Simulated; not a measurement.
# TaSnO3: under pressure

The task, for TaSnO3: follow cell and modes under pressure.

Computed with an electronic-structure code (DFT PBEsol, scalar-relativistic, plane waves, PAW, unless a step's input says otherwise).

3 further runs of the same task are left out: 3 set aside as unsound or not needed. Runs told in other sessions of the task aren't counted.

### 1 Starting point

Symmetry: Pm-3m, No. 221, cubic system. Conventional cell: a = 4.026 Å, b = 4.026 Å, c = 4.026 Å, α = 90.00°, β = 90.00°, γ = 90.00°. Around Ta (site symmetry m-3m) lie 6 O at 2.01 Å. Sn (site symmetry m-3m) is surrounded by 12 O at 2.85 Å. Around O (site symmetry 4/mmm) lie 2 Ta at 2.01 Å and 4 Sn at 2.85 Å.

As a file:

```
Ta Sn O
1.0
     4.02631    0.00000    0.00000
     0.00000    4.02631    0.00000
     0.00000    0.00000    4.02631
Ta Sn O
1 1 3
Direct
  0.50000 0.50000 0.50000
  0.00000 0.00000 0.00000
  0.00000 0.50000 0.50000
  0.50000 0.00000 0.50000
  0.50000 0.50000 0.00000
```

This cell was relaxed beforehand with the same method: volume 13.05 Å³/atom, gap on the mesh none (metal).

### 2 Relaxing at 2 GPa

At a set pressure the run lowers the enthalpy E + PV, so the energy alone may rise along the way.

input.yaml reads:

```yaml
crystal:
  lattice:
    - [4.0263125847, 0.0, 0.0]
    - [0.0, 4.0263125847, 0.0]
    - [0.0, 0.0, 4.0263125847]
  atoms:
    - { symbol: Ta, position: [0.5, 0.5, 0.5] }
    - { symbol: Sn, position: [0.0, 0.0, 0.0] }
    - { symbol: O, position: [0.0, 0.5, 0.5] }
    - { symbol: O, position: [0.5, 0.0, 0.5] }
    - { symbol: O, position: [0.5, 0.5, 0.0] }
basis:
  ecutwfc: 420
kpoints:
  mp_grid: { grid: [10, 10, 10] }
hamiltonian:
  xc: pbesol
scf:
  occupations: { method: fermi_dirac, width: 0.15 }
output:
  forces: true
  stress: true
  eigenvalues: true
relax:
  adjacent_minimum: "off"
  f_tol: 0.001
  max_steps: 60
  cell: { stress_tol: 0.02, p_target: 2.0 }
```

On the command line:

```bash
> dft run input.yaml --threads 1 --pin off --max-ram 3072MiB --backend cpu --events-out ev --progress --plain --runs-dir out
```

Log:

```text
Warning: RAYON_NUM_THREADS=1 ignored (pool sized by the plan → 1); use --threads N
Engine: dft, x86_64-unknown-linux-gnu
Pseudopotentials: kind: paw
Pseudopotential: Ta, paw, valence charge 13, recommended cutoff 420 eV (normal), Ta.paw
Pseudopotential: Sn, paw, valence charge 14, recommended cutoff 420 eV (normal), Sn.paw
Pseudopotential: O, paw, valence charge 6, recommended cutoff 420 eV (normal), O.paw
Functional definition: PBEsol
  exchange = pbesol_x
  correlation = pbesol_c
Crystal: 5 atoms, lattice volume = 65.271 Å³
Basis set: ecut = 420 eV, 1309 PW (Γ), exchange–correlation on 54×54×54 points (8 copies of the dense FFT grid, shifted against one another)
Bands: 28, of which v1, the nominal top of the filled ones, is band 23 counted from 1 (22 counted from 0)
Symmetry: 48 space group operations
Space group: Pm-3m (ITA 221), of the structure as read, at distance tolerance 4.0e-5 Å
k-points: 56 of 1000
Non-local potential: Ta, projectors of the file, l = 0: 3, l = 1: 2, l = 2: 2, l = 3: 1
Non-local potential: Sn, projectors of the file, l = 0: 2, l = 1: 2, l = 2: 2, l = 3: 2
Non-local potential: O, projectors of the file, l = 0: 2, l = 1: 2, l = 2: 1
PAW form: soft (Blöchl's): semilocal exchange-correlation on the pseudo side does not see the compensation charge
PAW frozen core: Ta, regenerated for the run's functional, and the local potential with it (the file was generated under x = pbe(κ = 0.804, μ = 0.2195149727645171), c = pbe(β = 0.06672455060314922))
PAW frozen core: Sn, regenerated for the run's functional, and the local potential with it (the file was generated under x = pbe(κ = 0.804, μ = 0.2195149727645171), c = pbe(β = 0.06672455060314922))
PAW frozen core: O, regenerated for the run's functional, and the local potential with it (the file was generated under x = pbe(κ = 0.804, μ = 0.2195149727645171), c = pbe(β = 0.06672455060314922))
PAW one-centre angular grid: Ta, 590 points (default); XC on 64 Gauss nodes
PAW one-centre angular grid: Sn, 590 points (default); XC on 64 Gauss nodes
PAW one-centre angular grid: O, 110 points (default); XC on 64 Gauss nodes
Initial density: superposition of atomic densities (neutral atoms: chi_scale 0, normalization atom), corrected by the library's trained network
Initial wavefunctions: pseudopotential atomic-orbital guess
Functional: x = pbesol(κ = 0.804, μ = 0.12345679012345678), c = pbesol(β = 0.046)
SCF iter   1: F=—  HF=-17441.336555 eV  |F-HF|=—  |Δ(HF+E_count)|=         —  Δρ=1.86e-2  dr2=2.23e-1  ethr=1.77e-3  ⟨swp⟩=5.4  Hψ=6843  notcnv=0
preconditioner: auto → Kerker (q_TF=auto, 2.564 Å⁻¹)  [metal: Δε(μ)=0.018 eV  Ē_g=14.495 eV  σ=0.150 eV  W_gap=0.03  n_scr=18 (ndim 8)  ℏωp=28.0 eV  f_vac=0.000  D(μ)=1.88/eV (n_scr^D=18)]
SCF iter   2: F=—  HF=-17441.288074 eV  |F-HF|=—  |Δ(HF+E_count)|=   4.85e-2  Δρ=3.15e-3  dr2=6.45e-3  ethr=4.96e-4  ⟨swp⟩=2.1  Hψ=2712  notcnv=0
SCF iter   3: F=—  HF=-17441.286988 eV  |F-HF|=—  |Δ(HF+E_count)|=   1.09e-3  Δρ=1.47e-3  dr2=2.23e-3  ethr=1.43e-5  ⟨swp⟩=2.4  Hψ=2254  notcnv=0
SCF iter   4: F=—  HF=-17441.286578 eV  |F-HF|=—  |Δ(HF+E_count)|=   4.10e-4  Δρ=5.23e-4  dr2=3.00e-4  ethr=4.97e-6  ⟨swp⟩=1.1  Hψ=1573  notcnv=0
SCF iter   5: F=—  HF=-17441.286506 eV  |F-HF|=—  |Δ(HF+E_count)|=   7.25e-5  Δρ=9.17e-5  dr2=7.39e-6  ethr=6.66e-7  ⟨swp⟩=2.0  Hψ=2535  notcnv=0
SCF iter   6: F=—  HF=-17441.287126 eV  |F-HF|=—  |Δ(HF+E_count)|=   6.20e-4  Δρ=2.25e-5  dr2=3.28e-7  ethr=1.64e-8  ⟨swp⟩=2.0  Hψ=2816  notcnv=0
SCF iter   7: F=-17441.287126 eV  HF=-17441.287126 eV  |F-HF|=2.90e-9  |Δ(HF+E_count)|=   9.71e-9  Δρ=4.61e-6  dr2=1.34e-8  ethr=2.22e-10  ⟨swp⟩=5.7  Hψ=6392  notcnv=0
SCF 1 converged in 7 iterations: F = -17441.287126 eV  dr2 = 1.34e-8
relax step   1: F+E_penalty+E_count = -17441.28712567 eV  Δ(F+E_penalty+E_count) = +0.000e0 eV  max|allowed force component| = 1.434e-29 eV/Å  Δτ_max = 0.0000 Å  P = +0.007 GPa  Ω = 65.271 Å³  (7 SCF iters, dr2 threshold 1.00e-7 eV, accepted)
Crystal: 5 atoms, lattice volume = 64.427 Å³
Basis set: ecut = 420 eV, 1237 PW (Γ), exchange–correlation on 54×54×54 points (8 copies of the dense FFT grid, shifted against one another)
Initial density: handed on by an earlier stage of this run
Initial wavefunctions: those handed on with the density
iter 1 solved again at ethr=5.27e-6 eV; its pass at ethr=3.10e-3 eV (dr2=2.37e-3 eV) is discarded
SCF iter   1: F=—  HF=-17441.283072 eV  |F-HF|=—  |Δ(HF+E_count)|=         —  Δρ=1.70e-3  dr2=2.42e-3  ethr=5.27e-6  ⟨swp⟩=2.0  Hψ=8994  notcnv=0
preconditioner: auto → Kerker (q_TF=auto, 2.570 Å⁻¹)  [metal: Δε(μ)=0.008 eV  Ē_g=14.696 eV  σ=0.150 eV  W_gap=0.01  n_scr=18 (ndim 8)  ℏωp=28.1 eV  f_vac=0.000  D(μ)=1.90/eV (n_scr^D=18)]
SCF iter   2: F=—  HF=-17441.282536 eV  |F-HF|=—  |Δ(HF+E_count)|=   5.36e-4  Δρ=7.26e-4  dr2=4.98e-4  ethr=5.27e-6  ⟨swp⟩=2.1  Hψ=2239  notcnv=0
SCF iter   3: F=—  HF=-17441.283052 eV  |F-HF|=—  |Δ(HF+E_count)|=   5.16e-4  Δρ=2.73e-4  dr2=4.20e-5  ethr=1.11e-6  ⟨swp⟩=2.4  Hψ=2391  notcnv=0
SCF iter   4: F=—  HF=-17441.283044 eV  |F-HF|=—  |Δ(HF+E_count)|=   7.65e-6  Δρ=1.09e-4  dr2=6.74e-6  ethr=9.33e-8  ⟨swp⟩=2.0  Hψ=2225  notcnv=0
SCF iter   5: F=-17441.283044 eV  HF=-17441.283044 eV  |F-HF|=5.96e-8  |Δ(HF+E_count)|=   3.32e-9  Δρ=2.35e-5  dr2=4.44e-7  ethr=1.11e-9  ⟨swp⟩=3.4  Hψ=5789  notcnv=0
SCF 2 converged in 5 iterations: F = -17441.283044 eV  dr2 = 4.44e-7
relax step   2: F+E_penalty+E_count = -17441.28304418 eV  Δ(F+E_penalty+E_count) = +4.081e-3 eV  max|allowed force component| = 1.893e-30 eV/Å  Δτ_max = 0.0000 Å  P = +2.840 GPa  Ω = 64.427 Å³  energy of the carried Pulay correction = +3.334e-3 eV  (5 SCF iters, dr2 threshold 5.00e-7 eV, accepted)
Crystal: 5 atoms, lattice volume = 64.675 Å³
iter 1 solved again at ethr=5.22e-7 eV; its pass at ethr=3.10e-3 eV (dr2=2.35e-4 eV) is discarded
SCF iter   1: F=—  HF=-17441.285221 eV  |F-HF|=—  |Δ(HF+E_count)|=         —  Δρ=5.16e-4  dr2=2.20e-4  ethr=5.22e-7  ⟨swp⟩=2.0  Hψ=8937  notcnv=0
preconditioner: auto → Kerker (q_TF=auto, 2.568 Å⁻¹)  [metal: Δε(μ)=0.021 eV  Ē_g=14.675 eV  σ=0.150 eV  W_gap=0.03  n_scr=18 (ndim 8)  ℏωp=28.1 eV  f_vac=0.000  D(μ)=1.90/eV (n_scr^D=18)]
SCF iter   2: F=—  HF=-17441.285806 eV  |F-HF|=—  |Δ(HF+E_count)|=   5.85e-4  Δρ=2.14e-4  dr2=4.40e-5  ethr=4.90e-7  ⟨swp⟩=2.2  Hψ=2279  notcnv=0
SCF iter   3: F=—  HF=-17441.285795 eV  |F-HF|=—  |Δ(HF+E_count)|=   1.10e-5  Δρ=8.40e-5  dr2=3.80e-6  ethr=9.78e-8  ⟨swp⟩=2.2  Hψ=2163  notcnv=0
SCF iter   4: F=—  HF=-17441.285794 eV  |F-HF|=—  |Δ(HF+E_count)|=   8.05e-7  Δρ=3.15e-5  dr2=5.01e-7  ethr=1.11e-9  ⟨swp⟩=6.0  Hψ=6655  notcnv=0
SCF iter   5: F=-17441.285794 eV  HF=-17441.285794 eV  |F-HF|=7.01e-9  |Δ(HF+E_count)|=   1.22e-8  Δρ=6.74e-6  dr2=3.57e-8  ethr=1.11e-9  ⟨swp⟩=4.0  Hψ=4671  notcnv=0
SCF 3 converged in 5 iterations: F = -17441.285794 eV  dr2 = 3.57e-8
relax step   3: F+E_penalty+E_count = -17441.28579428 eV  Δ(F+E_penalty+E_count) = -2.750e-3 eV  max|allowed force component| = 2.498e-30 eV/Å  Δτ_max = 0.0000 Å  P = +1.988 GPa  Ω = 64.675 Å³  energy of the carried Pulay correction = +2.350e-3 eV  (5 SCF iters, dr2 threshold 5.00e-7 eV, accepted)
Initial wavefunctions: pseudopotential atomic-orbital guess (no wavefunctions were taken with the density)
iter 1 solved again at ethr=4.16e-9 eV; its pass at ethr=3.10e-3 eV (dr2=1.87e-6 eV) is discarded
SCF iter   1: F=—  HF=-17441.282812 eV  |F-HF|=—  |Δ(HF+E_count)|=         —  Δρ=8.10e-5  dr2=7.77e-7  ethr=4.16e-9  ⟨swp⟩=4.2  Hψ=12452  notcnv=0
preconditioner: auto → Kerker (q_TF=auto, 2.568 Å⁻¹)  [metal: Δε(μ)=0.018 eV  Ē_g=14.674 eV  σ=0.150 eV  W_gap=0.03  n_scr=18 (ndim 8)  ℏωp=28.1 eV  f_vac=0.000  D(μ)=1.90/eV (n_scr^D=18)]
SCF iter   2: F=—  HF=-17441.283447 eV  |F-HF|=—  |Δ(HF+E_count)|=   6.35e-4  Δρ=4.12e-5  dr2=3.16e-7  ethr=1.73e-9  ⟨swp⟩=2.6  Hψ=2919  notcnv=0
SCF iter   3: F=—  HF=-17441.283447 eV  |F-HF|=—  |Δ(HF+E_count)|=   1.04e-7  Δρ=2.08e-5  dr2=5.14e-8  ethr=7.03e-10  ⟨swp⟩=1.9  Hψ=1846  notcnv=0
SCF iter   4: F=—  HF=-17441.283447 eV  |F-HF|=—  |Δ(HF+E_count)|=   4.08e-8  Δρ=6.24e-6  dr2=5.38e-9  ethr=1.14e-10  ⟨swp⟩=2.0  Hψ=2318  notcnv=0
SCF iter   5: F=—  HF=-17441.283447 eV  |F-HF|=—  |Δ(HF+E_count)|=   3.70e-9  Δρ=1.29e-6  dr2=5.91e-10  ethr=1.20e-11  ⟨swp⟩=2.2  Hψ=2156  notcnv=0
SCF iter   6: F=—  HF=-17441.283447 eV  |F-HF|=—  |Δ(HF+E_count)|=  7.28e-11  Δρ=2.47e-7  dr2=3.43e-11  ethr=1.31e-12  ⟨swp⟩=2.0  Hψ=2592  notcnv=0
SCF iter   7: F=-17441.283447 eV  HF=-17441.283447 eV  |F-HF|=3.64e-12  |Δ(HF+E_count)|=    0.00e0  Δρ=1.34e-7  dr2=6.36e-12  ethr=1.00e-12  ⟨swp⟩=5.6  Hψ=6520  notcnv=0
SCF 4 converged in 7 iterations: F = -17441.283447 eV  dr2 = 6.36e-12
relax step   4: F+E_penalty+E_count = -17441.28344705 eV  Δ(F+E_penalty+E_count) = +2.347e-3 eV  max|allowed force component| = 4.365e-30 eV/Å  Δτ_max = 0.0000 Å  P = +1.929 GPa  Ω = 64.675 Å³  stress off target by 7.14e-2 GPa  SCF on the basis re-selected at this cell (its energy is not comparable with the rows above)  (7 SCF iters)
basis re-selected at this cell: Δ(F+E_penalty+E_count) = +2.347e-3 eV, ΔP = -0.059 GPa vs the last step (what re-selecting the basis moved, of the pressure what is left beyond the Pulay correction that the steps carried, after the strain that the cell walked since its last selection, with what the two solves' SCF thresholds leave and, on support functions, any second-order correction that the steps lacked; it is no measure of the basis error at this ecutwfc). This SCF's stress stands 7.14e-2 GPa from its target on what of the cell is left free (relax.cell.stress_tol is 2.00e-2 GPa) and its largest allowed force component is 4.37e-30 eV/Å (relax.f_tol is 1.00e-3 eV/Å): not within both, so this SCF does not close the relaxation
Crystal: 5 atoms, lattice volume = 64.655 Å³
iter 1 solved again at ethr=3.45e-9 eV; its pass at ethr=3.10e-3 eV (dr2=1.55e-6 eV) is discarded
SCF iter   1: F=—  HF=-17441.282640 eV  |F-HF|=—  |Δ(HF+E_count)|=         —  Δρ=3.91e-5  dr2=1.47e-6  ethr=3.45e-9  ⟨swp⟩=2.0  Hψ=8912  notcnv=0
preconditioner: auto → Kerker (q_TF=auto, 2.568 Å⁻¹)  [metal: Δε(μ)=0.017 eV  Ē_g=14.676 eV  σ=0.150 eV  W_gap=0.03  n_scr=18 (ndim 8)  ℏωp=28.1 eV  f_vac=0.000  D(μ)=1.90/eV (n_scr^D=18)]
SCF iter   2: F=—  HF=-17441.283275 eV  |F-HF|=—  |Δ(HF+E_count)|=   6.34e-4  Δρ=2.16e-5  dr2=3.33e-7  ethr=3.26e-9  ⟨swp⟩=2.0  Hψ=2775  notcnv=0
SCF iter   3: F=—  HF=-17441.283274 eV  |F-HF|=—  |Δ(HF+E_count)|=   8.19e-8  Δρ=9.34e-6  dr2=4.02e-8  ethr=7.41e-10  ⟨swp⟩=2.0  Hψ=2337  notcnv=0
SCF iter   4: F=-17441.283274 eV  HF=-17441.283274 eV  |F-HF|=6.88e-10  |Δ(HF+E_count)|=   6.58e-9  Δρ=3.01e-6  dr2=5.21e-9  ethr=2.83e-11  ⟨swp⟩=4.9  Hψ=5477  notcnv=0
SCF 5 converged in 4 iterations: F = -17441.283274 eV  dr2 = 5.21e-9
relax step   5: F+E_penalty+E_count = -17441.28327445 eV  Δ(F+E_penalty+E_count) = +1.726e-4 eV  max|allowed force component| = 6.258e-30 eV/Å  Δτ_max = 0.0000 Å  P = +1.999 GPa  Ω = 64.655 Å³  energy of the carried Pulay correction = +8.281e-5 eV  (4 SCF iters, dr2 threshold 1.27e-8 eV, accepted)
iter 1 solved again at ethr=3.98e-9 eV; its pass at ethr=3.10e-3 eV (dr2=1.79e-6 eV) is discarded
SCF iter   1: F=—  HF=-17441.282481 eV  |F-HF|=—  |Δ(HF+E_count)|=         —  Δρ=1.60e-5  dr2=6.33e-8  ethr=3.98e-9  ⟨swp⟩=4.2  Hψ=12471  notcnv=0
preconditioner: auto → Kerker (q_TF=auto, 2.568 Å⁻¹)  [metal: Δε(μ)=0.018 eV  Ē_g=14.676 eV  σ=0.150 eV  W_gap=0.03  n_scr=18 (ndim 8)  ℏωp=28.1 eV  f_vac=0.000  D(μ)=1.90/eV (n_scr^D=18)]
SCF iter   2: F=—  HF=-17441.283115 eV  |F-HF|=—  |Δ(HF+E_count)|=   6.34e-4  Δρ=9.91e-6  dr2=4.58e-8  ethr=1.41e-10  ⟨swp⟩=3.0  Hψ=3492  notcnv=0
SCF iter   3: F=—  HF=-17441.283115 eV  |F-HF|=—  |Δ(HF+E_count)|=   6.33e-9  Δρ=5.30e-6  dr2=1.02e-8  ethr=1.02e-10  ⟨swp⟩=1.9  Hψ=1737  notcnv=0
SCF iter   4: F=—  HF=-17441.283115 eV  |F-HF|=—  |Δ(HF+E_count)|=  2.58e-10  Δρ=9.89e-7  dr2=4.82e-10  ethr=2.26e-11  ⟨swp⟩=2.1  Hψ=2004  notcnv=0
SCF iter   5: F=—  HF=-17441.283115 eV  |F-HF|=—  |Δ(HF+E_count)|=  5.82e-11  Δρ=1.10e-6  dr2=3.89e-10  ethr=1.07e-12  ⟨swp⟩=2.0  Hψ=2195  notcnv=0
SCF iter   6: F=—  HF=-17441.283115 eV  |F-HF|=—  |Δ(HF+E_count)|=  7.28e-12  Δρ=4.73e-7  dr2=5.33e-11  ethr=1.00e-12  ⟨swp⟩=1.8  Hψ=1645  notcnv=0
SCF iter   7: F=—  HF=-17441.283115 eV  |F-HF|=—  |Δ(HF+E_count)|=    0.00e0  Δρ=3.08e-7  dr2=2.49e-11  ethr=1.00e-12  ⟨swp⟩=1.0  Hψ=1568  notcnv=0
SCF iter   8: F=-17441.283115 eV  HF=-17441.283115 eV  |F-HF|=0.00e0  |Δ(HF+E_count)|=    0.00e0  Δρ=1.54e-7  dr2=6.11e-12  ethr=1.00e-12  ⟨swp⟩=4.6  Hψ=6422  notcnv=0
SCF 6 converged in 8 iterations: F = -17441.283115 eV  dr2 = 6.11e-12
relax step   6: F+E_penalty+E_count = -17441.28311539 eV  Δ(F+E_penalty+E_count) = +1.591e-4 eV  max|allowed force component| = 6.377e-30 eV/Å  Δτ_max = 0.0000 Å  P = +1.997 GPa  Ω = 64.655 Å³  stress off target by 2.51e-3 GPa  SCF on the basis re-selected at this cell (its energy is not comparable with the rows above)  (8 SCF iters)
basis re-selected at this cell: Δ(F+E_penalty+E_count) = +1.591e-4 eV, ΔP = -0.001 GPa vs the last step (what re-selecting the basis moved, of the pressure what is left beyond the Pulay correction that the steps carried, after the strain that the cell walked since its last selection, with what the two solves' SCF thresholds leave and, on support functions, any second-order correction that the steps lacked; it is no measure of the basis error at this ecutwfc). This SCF's stress stands 2.51e-3 GPa from its target on what of the cell is left free (relax.cell.stress_tol is 2.00e-2 GPa) and its largest allowed force component is 6.38e-30 eV/Å (relax.f_tol is 1.00e-3 eV/Å): within both
SCF converged after 8 iterations
Free energy (F): -17441.283115 eV
Harris-Foulkes:  -17441.283115 eV  (|F-HF|=0.00e0)
Internal energy: -17441.144362 eV  (E = F + TS)
E sigma→0 (E₀):  -17441.213739 eV
Entropy (-TS):   -0.138754 eV (-27.751 meV/atom)
Fermi energy:    13.899339 eV
--- Per-component energies (eV) ---
  E_band       = -208.208727
  E_kinetic    = 1074.982159
  E_local      = -2292.460222  (includes V_loc(G=0)·N_el)
  E_nonlocal   = 130.316618
  E_hartree    = 1014.310311
  E_xc         = -816.158497
  E_vxc        = -582.362921  (∫ρ·V_xc dr)
  E_paw        = -12788.764820  (= ΣΔE_a)
  E_vpaw       = -567.312357  (= ΣTr[D̂ρ^β])
  E_aug_tail   = 0.007339  (compensation charges beyond the density's cutoff)
  E_ewald      = -3763.981601
  E_core_change = 0.604350  (= ΣΔE_core)
  E_smearing   = -0.138754  (= −TS)
  E_closure    = 0.000000  (closes the sum)
  Σ components = -17441.283115   (vs F -17441.283115, Δ=0.00e0)
--- Forces (eV/Å), atoms counted from 1 ---
  atom   1  Ta    -0.00000000    -0.00000000     0.00000000
  atom   2  Sn    -0.00000000     0.00000000    -0.00000000
  atom   3  O      0.00000000    -0.00000000     0.00000000
  atom   4  O      0.00000000     0.00000000    -0.00000000
  atom   5  O      0.00000000    -0.00000000     0.00000000
  max |Σ_I F_I| component: 1.15e-29 eV/Å
--- Stress (GPa, compression-positive) ---
        1.997492      -0.000000      -0.000000
       -0.000000       1.997492       0.000000
       -0.000000       0.000000       1.997492
  P = ⅓ Tr σ = 1.9975 GPa (19.975 kbar)
--- Band table (eV; the first three rows and the last of 56) ---
  k-point 0: bands = ["-55.9147", "-22.5388", "-22.5388", "-22.5388", "-9.0755", "-9.0755", "-9.0301", "-9.0301", "-9.0301", "-7.2986", "-6.2871", "-6.2871", "6.3304", "7.1642", "7.1642", "7.1642", "9.1196", "9.1196", "9.1196", "9.5472", "9.5472", "9.5472", "13.1417", "13.1417", "13.1417", "17.3923", "17.3923", "17.3923"]
  k-point 1: bands = ["-55.9146", "-22.5483", "-22.5385", "-22.5385", "-9.0734", "-9.0718", "-9.0310", "-9.0310", "-9.0300", "-7.2487", "-6.2884", "-6.2404", "5.9653", "7.1762", "7.1762", "7.4140", "9.0007", "9.0007", "9.0824", "9.3127", "9.5110", "9.5110", "13.1496", "13.4207", "13.4207", "16.7703", "17.3184", "17.3184"]
  k-point 2: bands = ["-55.9146", "-22.5728", "-22.5376", "-22.5376", "-9.0680", "-9.0623", "-9.0335", "-9.0335", "-9.0297", "-7.1307", "-6.2919", "-6.0961", "5.4326", "7.1923", "7.2065", "7.2065", "8.6932", "8.6932", "8.9891", "9.3196", "9.4907", "9.4907", "13.1707", "14.0878", "14.0878", "15.6807", "17.1419", "17.1419"]
  k-point 55: bands = ["-55.9135", "-22.6272", "-22.6272", "-22.6272", "-9.0734", "-9.0734", "-9.0734", "-9.0124", "-9.0124", "-5.3900", "-5.3900", "-5.3900", "5.0027", "5.0975", "5.0975", "5.0975", "5.3931", "5.3931", "6.8316", "10.1931", "10.1931", "10.1931", "16.3293", "16.3293", "16.3293", "17.4529", "17.4529", "17.4529"]
--- Relaxed structure (4 steps of the walk, 4 accepted, 2 SCFs on fresh bases) ---
  F+E_penalty+E_count = -17441.28311539 eV   max|allowed force component| = 6.377e-30 eV/Å   (the final SCF, on the basis selected at the relaxed cell)
  cell:  # Å, volume = 64.6546 Å³
    - [4.013592218233912, 3.2148986832089014e-34, 6.419766481290786e-35]
    - [3.2148986832089014e-34, 4.013592218233912, 0.0]
    - [3.209883240645393e-34, 0.0, 4.013592218233912]
  atoms:
    - { symbol: Ta, position: [0.5, 0.5, 0.5] }
    - { symbol: Sn, position: [-1.3154237868200197e-35, 4.210352650966154e-36, 5.979199030985362e-37] }
    - { symbol: O, position: [3.786826052946673e-36, 0.5, 0.5] }
    - { symbol: O, position: [0.5, -8.968798546446765e-37, 0.5] }
    - { symbol: O, position: [0.5, 0.5, -1.4947997577423792e-37] }
```

Wall time 20 s (1 thread of Intel Xeon 6975P-C (Granite Rapids), shared host); peak memory 0.43 GiB.

The steps of the relaxation:

```
step  energy from step 1 (eV/cell)  largest force component (eV/Å)  pressure (GPa)  volume (Å³)
   1                        0.0000                          0.0000            0.01        65.27
   2                        0.0041                          0.0000            2.84        64.43
   3                        0.0013                          0.0000            1.99        64.68
   4                        0.0037                          0.0000            1.93        64.68
   5                        0.0039                          0.0000            2.00        64.65
   6                        0.0040                          0.0000            2.00        64.65
```

Step 1 is the start. Steps 4, 6 each repeat the geometry before them on a plane-wave basis chosen anew, so the energy can jump there without any move.

«Before» is this run's own start.

|  | before | after | change |
| --- | --- | --- | --- |
| a (Å) | 4.026 | 4.014 | -0.3 % |
| b (Å) | 4.026 | 4.014 | -0.3 % |
| c (Å) | 4.026 | 4.014 | -0.3 % |
| volume (Å³/atom) | 13.05 | 12.93 | -0.9 % |
| shortest distance (Å) | 2.013 | 2.007 | -0.3 % |
| space group (0.01 Å) | Pm-3m | Pm-3m | same |

Forces and stress were held to the start's 48 operations: a distortion of lower symmetry was not tested.

### 3 Phonons at Γ at 2 GPa

input.yaml reads:

```yaml
crystal:
  lattice:
    - [4.0135922182, 0.0, 0.0]
    - [0.0, 4.0135922182, 0.0]
    - [0.0, 0.0, 4.0135922182]
  atoms:
    - { symbol: Ta, position: [0.5, 0.5, 0.5] }
    - { symbol: Sn, position: [0.0, 0.0, 0.0] }
    - { symbol: O, position: [0.0, 0.5, 0.5] }
    - { symbol: O, position: [0.5, 0.0, 0.5] }
    - { symbol: O, position: [0.5, 0.5, 0.0] }
basis:
  ecutwfc: 420
kpoints:
  mp_grid: { grid: [10, 10, 10] }
hamiltonian:
  xc: pbesol
scf:
  occupations: { method: fermi_dirac, width: 0.15 }
output:
  eigenvalues: true
phonons:
  method: dfpt
  eigenvectors: true
```

On the command line:

```bash
> dft run input.yaml --threads 1 --pin off --max-ram 3072MiB --backend cpu --events-out ev --progress --plain --runs-dir out
```

Log, shortened:

```text
Warning: RAYON_NUM_THREADS=1 ignored (pool sized by the plan → 1); use --threads N
zone centre: on kpoints.mp_grid the ground state, and the responses unless they are solved on pairs of k-points, stand on 216 of the mesh's 1000 k-points, reduced under 8 symmetry operations, with k and −k counted as one. Each operation leaves every solved displacement unchanged or reverses it
[...]
[... 1 set-up line as earlier in the session ...]
[...]
  k mesh reduced under 8 symmetry operations, with k and −k counted as one. Each operation leaves every solved displacement unchanged or reverses it
  ASR residual: 1.710e-3 → 0.000e0 eV/Å²; symmetrization residual: 6.509e-6 eV/Å²
  ASR residual per site (eV/Å²): 1.71e-3 2.06e-5 6.86e-4 6.86e-4 6.86e-4
  Γ frequencies (cm⁻¹): -28.82 -28.82 -28.82 0.00 0.00 0.00 253.38 253.38 253.38 266.13 266.13 266.13 568.28 568.28 568.28
  non-analytic LO–TO correction: not included (Born effective charges unavailable; polar crystals: no LO–TO splitting at Γ)
```

Run time: 91 s. Hardware: 1 thread of Intel Xeon 6975P-C (Granite Rapids), shared host; peak memory 1.5 GiB.

The optical modes at Γ, the three translations left out (i: imaginary):

| cm⁻¹ | modes |
| --- | --- |
| 29i | 3 |
| 253 | 3 |
| 266 | 3 |
| 568 | 3 |

(Part 1 of 3 ends here.)
